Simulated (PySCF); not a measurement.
**Ways to converge the SCF of Sr**

Aim: find out which solver settings change the answer for Sr.

Program: PySCF 2.14.0. Level of theory: each script names its method and basis. These are calculated values, not measurements.

6 further runs of the same task are left out: 3 for a known fault of the program, 3 that didn't finish.

### 1 The atom

Sr: 1 atom, charge 0, spin multiplicity 1.

### 2 Base script

input.py

```python
from pyscf import gto, scf, mp

mol = gto.M(
    atom='Sr 0 0 0',
    basis='x2c-tzvpall',
    charge=0,
    spin=0,
    verbose=4,
)
mf = scf.RHF(mol)
mf = mf.sfx2c1e()
mf.kernel()
mp.MP2(mf, frozen=9).kernel()
mf.dip_moment()
print('orbital energies (hartree):', mf.mo_energy[..., max(0, mol.nelec[1]-3):mol.nelec[0]+3].round(4))
```

Command:

```console
$ OMP_NUM_THREADS=1 python input.py
```

The log of this run is left out.

It gives: E(SCF) = -3177.348356 Eh, 6 cycles, E(MP2) − E(SCF) = -0.32015 Eh.

### 3 Cycle limit 8

Run 1 changes cycle limit: 50 → 8.

input.py: that of step 2 with these lines changed.

```diff
@@ -11,2 +11,3 @@
 mf = mf.sfx2c1e()
+mf.max_cycle = 8
 mf.kernel()
```

Command:

```console
$ OMP_NUM_THREADS=1 python input.py
```

Standard output, cut to the lines that bear on the results:

```text
[lines on the frontier levels of each cycle are left out]
PySCF version 2.14.0

[INPUT] verbose = 4
[INPUT] num. atoms = 1
[INPUT] num. electrons = 38
[INPUT] charge = 0
[INPUT] spin (= nelec alpha-beta = 2S) = 0
[INPUT] symmetry False subgroup None
[INPUT] Mole.unit = angstrom
[INPUT] Symbol           X                Y                Z      unit          X                Y                Z       unit  Magmom
[INPUT]  1 Sr     0.000000000000   0.000000000000   0.000000000000 AA    0.000000000000   0.000000000000   0.000000000000 Bohr   0.0

nuclear repulsion = 0
number of shells = 4
number of NR pGTOs = 142
number of NR cGTOs = 63
basis = x2c-tzvpall
ecp = {}

******** <class 'pyscf.x2c.sfx2c1e.sfX2C1eRHF'> ********
method = sfX2C1eRHF
initial guess = minao
damping factor = 0
level_shift factor = 0
DIIS = <class 'pyscf.scf.diis.CDIIS'>
diis_start_cycle = 1
diis_space = 8
diis_damp = 0
SCF conv_tol = 1e-09
SCF conv_tol_grad = None
SCF max_cycles = 8
direct_scf = True
direct_scf_tol = 1e-13

******** <class 'pyscf.x2c.sfx2c1e.SpinFreeX2CHelper'> ********
approx = 1e
xuncontract = 1
Set gradient conv threshold to 3.16228e-05
Initial guess from minao.
init E= -3177.3395296179
cycle= 1 E= -3177.34831921983  delta_E= -0.00879  |g|= 0.00854  |ddm|= 0.298
cycle= 2 E= -3177.34835214904  delta_E= -3.29e-05  |g|= 0.002  |ddm|= 0.0686
cycle= 3 E= -3177.34835515231  delta_E= -3e-06  |g|= 0.000636  |ddm|= 0.0189
cycle= 4 E= -3177.34835565521  delta_E= -5.03e-07  |g|= 0.000171  |ddm|= 0.00866
cycle= 5 E= -3177.34835569942  delta_E= -4.42e-08  |g|= 2.66e-05  |ddm|= 0.00305
cycle= 6 E= -3177.34835569953  delta_E= -1.14e-10  |g|= 1.14e-06  |ddm|= 9.88e-05
Extra cycle  E= -3177.34835569953  delta_E= 2.27e-12  |g|= 4.64e-07  |ddm|= 1.28e-06
converged SCF energy = -3177.34835569953

******** <class 'pyscf.mp.mp2.RMP2'> ********
nocc = 10, nmo = 54
frozen orbitals 9
E(RMP2) = -3177.6685062939  E_corr = -0.320150594362936
E(SCS-RMP2) = -3177.64682122311  E_corr = -0.298465523577434
E_corr(same-spin) = -0.0989021419131798
E_corr(oppo-spin) = -0.221248452449757
Dipole moment(X, Y, Z, Debye):  0.00000, -0.00000, -0.00000
orbital energies (hartree): [-1.0952 -1.0952 -0.1812  0.0228  0.0228  0.0228]
```

It took 2.2 s on 1 thread of Arm Neoverse V1, shared host.

This run: E(SCF) = -3177.348356 Eh (no change), 6 cycles, E(MP2) − E(SCF) = -0.32015 Eh.

### 4 Convergence threshold 1e-11 hartree

Run 2 changes convergence threshold: default → 1e-11 hartree.

input.py: that of step 2 with these lines changed.

```diff
@@ -11,2 +11,3 @@
 mf = mf.sfx2c1e()
+mf.conv_tol = 1e-11
 mf.kernel()
```

Command:

```console
$ OMP_NUM_THREADS=1 python input.py
```

Standard output, cut to the lines that bear on the results:

```text
[lines on the frontier levels of each cycle are left out]
PySCF version 2.14.0

[INPUT] verbose = 4
[INPUT] num. atoms = 1
[INPUT] num. electrons = 38
[INPUT] charge = 0
[INPUT] spin (= nelec alpha-beta = 2S) = 0
[INPUT] symmetry False subgroup None
[INPUT] Mole.unit = angstrom
[INPUT] Symbol           X                Y                Z      unit          X                Y                Z       unit  Magmom
[INPUT]  1 Sr     0.000000000000   0.000000000000   0.000000000000 AA    0.000000000000   0.000000000000   0.000000000000 Bohr   0.0

nuclear repulsion = 0
number of shells = 4
number of NR pGTOs = 142
number of NR cGTOs = 63
basis = x2c-tzvpall
ecp = {}

******** <class 'pyscf.x2c.sfx2c1e.sfX2C1eRHF'> ********
method = sfX2C1eRHF
initial guess = minao
damping factor = 0
level_shift factor = 0
DIIS = <class 'pyscf.scf.diis.CDIIS'>
diis_start_cycle = 1
diis_space = 8
diis_damp = 0
SCF conv_tol = 1e-11
SCF conv_tol_grad = None
SCF max_cycles = 50
direct_scf = True
direct_scf_tol = 1e-13

******** <class 'pyscf.x2c.sfx2c1e.SpinFreeX2CHelper'> ********
approx = 1e
xuncontract = 1
Set gradient conv threshold to 3.16228e-06
Initial guess from minao.
init E= -3177.3395296179
cycle= 1 E= -3177.34831921983  delta_E= -0.00879  |g|= 0.00854  |ddm|= 0.298
cycle= 2 E= -3177.34835214904  delta_E= -3.29e-05  |g|= 0.002  |ddm|= 0.0686
cycle= 3 E= -3177.34835515231  delta_E= -3e-06  |g|= 0.000636  |ddm|= 0.0189
cycle= 4 E= -3177.34835565521  delta_E= -5.03e-07  |g|= 0.000171  |ddm|= 0.00866
cycle= 5 E= -3177.34835569942  delta_E= -4.42e-08  |g|= 2.66e-05  |ddm|= 0.00305
cycle= 6 E= -3177.34835569953  delta_E= -1.14e-10  |g|= 1.14e-06  |ddm|= 9.88e-05
cycle= 7 E= -3177.34835569954  delta_E= -9.09e-13  |g|= 4.68e-08  |ddm|= 2e-06
Extra cycle  E= -3177.34835569954  delta_E= -4.55e-13  |g|= 8.81e-09  |ddm|= 1.87e-07
converged SCF energy = -3177.34835569954

******** <class 'pyscf.mp.mp2.RMP2'> ********
nocc = 10, nmo = 54
frozen orbitals 9
E(RMP2) = -3177.66850629328  E_corr = -0.320150593739231
E(SCS-RMP2) = -3177.64682122279  E_corr = -0.298465523251162
E_corr(same-spin) = -0.0989021414260557
E_corr(oppo-spin) = -0.221248452313175
Dipole moment(X, Y, Z, Debye):  0.00000, -0.00000, -0.00000
orbital energies (hartree): [-1.0952 -1.0952 -0.1812  0.0228  0.0228  0.0228]
```

Run time: 2.2 s. Hardware: 1 thread of Arm Neoverse V1, shared host.

Result: E(SCF) = -3177.348356 Eh (no change), 7 cycles, E(MP2) − E(SCF) = -0.32015 Eh.

### 5 Point-group symmetry on

Run 3 changes point-group symmetry: off → on.

input.py: that of step 2 with these lines changed.

```diff
@@ -7,2 +7,3 @@
     spin=0,
+    symmetry=True,
     verbose=4,
```

Command:

```console
$ OMP_NUM_THREADS=1 python input.py
```

Standard output:

```text
PySCF version 2.14.0

[INPUT] verbose = 4
[INPUT] num. atoms = 1
[INPUT] num. electrons = 38
[INPUT] charge = 0
[INPUT] spin (= nelec alpha-beta = 2S) = 0
[INPUT] symmetry True subgroup None
[INPUT] Mole.unit = angstrom
[INPUT] Symbol           X                Y                Z      unit          X                Y                Z       unit  Magmom
[INPUT]  1 Sr     0.000000000000   0.000000000000   0.000000000000 AA    0.000000000000   0.000000000000   0.000000000000 Bohr   0.0

nuclear repulsion = 0
point group symmetry = SO3
symmetry origin: [0. 0. 0.]
symmetry axis x: [1. 0. 0.]
symmetry axis y: [0. 1. 0.]
symmetry axis z: [0. 0. 1.]
num. orbitals of irrep s+0 = 8
num. orbitals of irrep p-1 = 6
num. orbitals of irrep p+0 = 6
num. orbitals of irrep p+1 = 6
num. orbitals of irrep d-2 = 6
num. orbitals of irrep d-1 = 6
num. orbitals of irrep d+0 = 6
num. orbitals of irrep d+1 = 6
num. orbitals of irrep d+2 = 6
num. orbitals of irrep f-3 = 1
num. orbitals of irrep f-2 = 1
num. orbitals of irrep f-1 = 1
num. orbitals of irrep f+0 = 1
num. orbitals of irrep f+1 = 1
num. orbitals of irrep f+2 = 1
num. orbitals of irrep f+3 = 1
number of shells = 4
number of NR pGTOs = 142
number of NR cGTOs = 63
basis = x2c-tzvpall
ecp = {}

******** <class 'pyscf.x2c.sfx2c1e.sfX2C1eSymAdaptedRHF'> ********
method = sfX2C1eSymAdaptedRHF
initial guess = minao
damping factor = 0
level_shift factor = 0
DIIS = <class 'pyscf.scf.diis.CDIIS'>
diis_start_cycle = 1
diis_space = 8
diis_damp = 0
SCF conv_tol = 1e-09
SCF conv_tol_grad = None
SCF max_cycles = 50
direct_scf = True
direct_scf_tol = 1e-13

******** <class 'pyscf.x2c.sfx2c1e.SpinFreeX2CHelper'> ********
approx = 1e
xuncontract = 1
Freeze 0 electrons in irreps []
    38 free electrons in irreps s+0 p-1 p+0 p+1 d-2 d-1 d+0 d+1 d+2 f-3 f-2 f-1 f+0 f+1 f+2 f+3
Set gradient conv threshold to 3.16228e-05
Initial guess from minao.
init E= -3177.3395296179
HOMO (s+0) = -0.179027343683241  LUMO (p+0) = 0.0248049262620706  gap/eV = 5.54656
cycle= 1 E= -3177.34831921983  delta_E= -0.00879  |g|= 0.00854  |ddm|= 0.298
HOMO (s+0) = -0.180643822440121  LUMO (p+0) = 0.023442769479217  gap/eV = 5.55348
cycle= 2 E= -3177.34835214905  delta_E= -3.29e-05  |g|= 0.002  |ddm|= 0.0686
HOMO (s+0) = -0.181023986972153  LUMO (p+0) = 0.023035962304732  gap/eV = 5.55275
cycle= 3 E= -3177.34835515232  delta_E= -3e-06  |g|= 0.000636  |ddm|= 0.0189
HOMO (s+0) = -0.181182988591996  LUMO (p+0) = 0.0228502946924671  gap/eV = 5.55203
cycle= 4 E= -3177.34835565522  delta_E= -5.03e-07  |g|= 0.000171  |ddm|= 0.00866
HOMO (s+0) = -0.181238042735707  LUMO (p+0) = 0.0227824042271385  gap/eV = 5.55168
cycle= 5 E= -3177.34835569942  delta_E= -4.42e-08  |g|= 2.66e-05  |ddm|= 0.00305
HOMO (s+0) = -0.181237147922023  LUMO (p+0) = 0.0227815628914461  gap/eV = 5.55163
cycle= 6 E= -3177.34835569954  delta_E= -1.19e-10  |g|= 1.14e-06  |ddm|= 9.88e-05
HOMO (s+0) = -0.181237185554416  LUMO (p+0) = 0.0227815425388296  gap/eV = 5.55163
Extra cycle  E= -3177.34835569954  delta_E=    0  |g|= 4.64e-07  |ddm|= 1.28e-06
converged SCF energy = -3177.34835569954

******** <class 'pyscf.mp.mp2.RMP2'> ********
nocc = 10, nmo = 54
frozen orbitals 9
E(RMP2) = -3177.6685062939  E_corr = -0.320150594362944
E(SCS-RMP2) = -3177.64682122311  E_corr = -0.29846552357744
E_corr(same-spin) = -0.0989021419131831
E_corr(oppo-spin) = -0.221248452449761
Dipole moment(X, Y, Z, Debye): -0.00000,  0.00000, -0.00000
orbital energies (hartree): [-1.0952 -1.0952 -0.1812  0.0228  0.0228  0.0228]
```

Run time: 2.2 s. Hardware: 1 thread of Arm Neoverse V1, shared host.

Outcome: E(SCF) = -3177.348356 Eh (no change), 6 cycles, E(MP2) − E(SCF) = -0.32015 Eh.

### 6 Initial guess sap

Run 4 changes initial guess: minao → sap.

input.py: that of step 2 with these lines changed.

```diff
@@ -11,2 +11,3 @@
 mf = mf.sfx2c1e()
+mf.init_guess = 'sap'
 mf.kernel()
```

Command:

```console
$ OMP_NUM_THREADS=1 python input.py
```

Standard output, cut to the lines that bear on the results:

```text
[lines on the frontier levels of each cycle are left out]
PySCF version 2.14.0

[INPUT] verbose = 4
[INPUT] num. atoms = 1
[INPUT] num. electrons = 38
[INPUT] charge = 0
[INPUT] spin (= nelec alpha-beta = 2S) = 0
[INPUT] symmetry False subgroup None
[INPUT] Mole.unit = angstrom
[INPUT] Symbol           X                Y                Z      unit          X                Y                Z       unit  Magmom
[INPUT]  1 Sr     0.000000000000   0.000000000000   0.000000000000 AA    0.000000000000   0.000000000000   0.000000000000 Bohr   0.0

nuclear repulsion = 0
number of shells = 4
number of NR pGTOs = 142
number of NR cGTOs = 63
basis = x2c-tzvpall
ecp = {}

******** <class 'pyscf.x2c.sfx2c1e.sfX2C1eRHF'> ********
method = sfX2C1eRHF
initial guess = sap
damping factor = 0
level_shift factor = 0
DIIS = <class 'pyscf.scf.diis.CDIIS'>
diis_start_cycle = 1
diis_space = 8
diis_damp = 0
SCF conv_tol = 1e-09
SCF conv_tol_grad = None
SCF max_cycles = 50
direct_scf = True
direct_scf_tol = 1e-13

******** <class 'pyscf.x2c.sfx2c1e.SpinFreeX2CHelper'> ********
approx = 1e
xuncontract = 1
Set gradient conv threshold to 3.16228e-05
Initial guess from superposition of atomic potentials (doi:10.1021/acs.jctc.8b01089)
This is the Gaussian fit version as described in doi:10.1063/5.0004046.
Found SAP basis sapgrasplarge
init E= -3175.73053953556
cycle= 1 E= -3177.31150700323  delta_E= -1.58  |g|= 0.921  |ddm|= 3.74
cycle= 2 E= -3177.34274047629  delta_E= -0.0312  |g|= 0.371  |ddm|= 0.504
cycle= 3 E= -3177.34835283389  delta_E= -0.00561  |g|= 0.00673  |ddm|= 0.16
cycle= 4 E= -3177.34835560075  delta_E= -2.77e-06  |g|= 0.000571  |ddm|= 0.0102
cycle= 5 E= -3177.34835569004  delta_E= -8.93e-08  |g|= 7.52e-05  |ddm|= 0.00291
cycle= 6 E= -3177.34835569894  delta_E= -8.9e-09  |g|= 1.97e-05  |ddm|= 0.00112
cycle= 7 E= -3177.34835569953  delta_E= -5.96e-10  |g|= 1.28e-06  |ddm|= 0.000361
Extra cycle  E= -3177.34835569953  delta_E= -9.09e-13  |g|= 4.07e-07  |ddm|= 3.58e-06
converged SCF energy = -3177.34835569953

******** <class 'pyscf.mp.mp2.RMP2'> ********
nocc = 10, nmo = 54
frozen orbitals 9
E(RMP2) = -3177.66850630745  E_corr = -0.320150607917214
E(SCS-RMP2) = -3177.64682123438  E_corr = -0.298465534848972
E_corr(same-spin) = -0.0989021476750206
E_corr(oppo-spin) = -0.221248460242193
Dipole moment(X, Y, Z, Debye):  0.00000, -0.00000, -0.00000
orbital energies (hartree): [-1.0952 -1.0952 -0.1812  0.0228  0.0228  0.0228]
```

Run time: 2.2 s. Hardware: 1 thread of Arm Neoverse V1, shared host.

Outcome: E(SCF) = -3177.348356 Eh (no change), 7 cycles, E(MP2) − E(SCF) = -0.32015 Eh.

### 7 Damping 0.95

Run 5 changes damping: none → 0.95.

input.py: that of step 2 with these lines changed.

```diff
@@ -11,2 +11,4 @@
 mf = mf.sfx2c1e()
+mf.damp = 0.95
+mf.diis_start_cycle = 8
 mf.kernel()
```

Command:

```console
$ OMP_NUM_THREADS=1 python input.py
```

Standard output, cut to the lines that bear on the results:

```text
[lines on the frontier levels of each cycle are left out]
PySCF version 2.14.0

[INPUT] verbose = 4
[INPUT] num. atoms = 1
[INPUT] num. electrons = 38
[INPUT] charge = 0
[INPUT] spin (= nelec alpha-beta = 2S) = 0
[INPUT] symmetry False subgroup None
[INPUT] Mole.unit = angstrom
[INPUT] Symbol           X                Y                Z      unit          X                Y                Z       unit  Magmom
[INPUT]  1 Sr     0.000000000000   0.000000000000   0.000000000000 AA    0.000000000000   0.000000000000   0.000000000000 Bohr   0.0

nuclear repulsion = 0
number of shells = 4
number of NR pGTOs = 142
number of NR cGTOs = 63
basis = x2c-tzvpall
ecp = {}

******** <class 'pyscf.x2c.sfx2c1e.sfX2C1eRHF'> ********
method = sfX2C1eRHF
initial guess = minao
damping factor = 0.95
level_shift factor = 0
DIIS = <class 'pyscf.scf.diis.CDIIS'>
diis_start_cycle = 8
diis_space = 8
diis_damp = 0
SCF conv_tol = 1e-09
SCF conv_tol_grad = None
SCF max_cycles = 50
direct_scf = True
direct_scf_tol = 1e-13

******** <class 'pyscf.x2c.sfx2c1e.SpinFreeX2CHelper'> ********
approx = 1e
xuncontract = 1
Set gradient conv threshold to 3.16228e-05
Initial guess from minao.
init E= -3177.3395296179
cycle= 1 E= -3177.34831921983  delta_E= -0.00879  |g|= 0.00854  |ddm|= 0.298
cycle= 2 E= -3177.34832179499  delta_E= -2.58e-06  |g|= 0.00811  |ddm|= 0.00346
cycle= 3 E= -3177.34832418243  delta_E= -2.39e-06  |g|= 0.0077  |ddm|= 0.00333
cycle= 4 E= -3177.34832639639  delta_E= -2.21e-06  |g|= 0.00732  |ddm|= 0.00321
cycle= 5 E= -3177.34832844998  delta_E= -2.05e-06  |g|= 0.00695  |ddm|= 0.0031
cycle= 6 E= -3177.34833035528  delta_E= -1.91e-06  |g|= 0.00661  |ddm|= 0.00299
cycle= 7 E= -3177.34833212341  delta_E= -1.77e-06  |g|= 0.00628  |ddm|= 0.00288
cycle= 8 E= -3177.34835333695  delta_E= -2.12e-05  |g|= 0.00145  |ddm|= 0.0551
cycle= 9 E= -3177.34835540025  delta_E= -2.06e-06  |g|= 0.000505  |ddm|= 0.0165
cycle= 10 E= -3177.34835564284  delta_E= -2.43e-07  |g|= 0.000185  |ddm|= 0.00493
cycle= 11 E= -3177.34835569916  delta_E= -5.63e-08  |g|= 2.54e-05  |ddm|= 0.00347
cycle= 12 E= -3177.34835569953  delta_E= -3.72e-10  |g|= 1.35e-06  |ddm|= 0.000221
Extra cycle  E= -3177.34835569953  delta_E=    0  |g|= 5.96e-07  |ddm|= 2.48e-06
converged SCF energy = -3177.34835569953

******** <class 'pyscf.mp.mp2.RMP2'> ********
nocc = 10, nmo = 54
frozen orbitals 9
E(RMP2) = -3177.66850629584  E_corr = -0.320150596310774
E(SCS-RMP2) = -3177.64682122471  E_corr = -0.298465525171731
E_corr(same-spin) = -0.0989021427706124
E_corr(oppo-spin) = -0.221248453540162
Dipole moment(X, Y, Z, Debye):  0.00000, -0.00000, -0.00000
orbital energies (hartree): [-1.0952 -1.0952 -0.1812  0.0228  0.0228  0.0228]
```

Run time: 2.3 s. Hardware: 1 thread of Arm Neoverse V1, shared host.

This run: E(SCF) = -3177.348356 Eh (no change), 12 cycles, E(MP2) − E(SCF) = -0.32015 Eh.

The script also starts DIIS later, which adds to the count of cycles.

### 8 Comparison

```
                                run  E(SCF) (hartree)  from base (eV)  cycles  gap (eV)                           after the SCF
                               base      -3177.348356               0       6      5.55  MP2 correlation -8.712 eV, core frozen
                      cycle limit 8      -3177.348356          0.0000       6      5.55  MP2 correlation -8.712 eV, core frozen
convergence threshold 1e-11 hartree      -3177.348356          0.0000       7      5.55  MP2 correlation -8.712 eV, core frozen
            point-group symmetry on      -3177.348356          0.0000       6      5.55  MP2 correlation -8.712 eV, core frozen
                  initial guess sap      -3177.348356          0.0000       7      5.55  MP2 correlation -8.712 eV, core frozen
                       damping 0.95      -3177.348356          0.0000      12      5.55  MP2 correlation -8.712 eV, core frozen
```

Wall time on 1 thread of Arm Neoverse V1, shared host, start-up included: base 2.2 s; cycle limit 8 2.2 s; convergence threshold 1e-11 hartree 2.2 s; point-group symmetry on 2.2 s; initial guess sap 2.2 s; damping 0.95 2.3 s.

Distance from each run's final energy (log10 hartree) by cycle:

```
                                run  cycle 1  cycle 2  cycle 3  cycle 5  cycle 8  cycle 12
                               base     -4.4     -5.4     -6.3    -10.0     done      done
                      cycle limit 8     -4.4     -5.4     -6.3    -10.0     done      done
convergence threshold 1e-11 hartree     -4.4     -5.4     -6.3     -9.9     done      done
            point-group symmetry on     -4.4     -5.4     -6.3     -9.9     done      done
                  initial guess sap     -1.4     -2.3     -5.5     -8.0     done      done
                       damping 0.95     -4.4     -4.5     -4.5     -4.6     -5.6     < -11
```

**Reading.** With cycle limit 8 or convergence threshold 1e-11 hartree or point-group symmetry on or initial guess sap or damping 0.95 the SCF ends at the base energy. The base needs 6 cycles and the run with damping 0.95 needs 12.
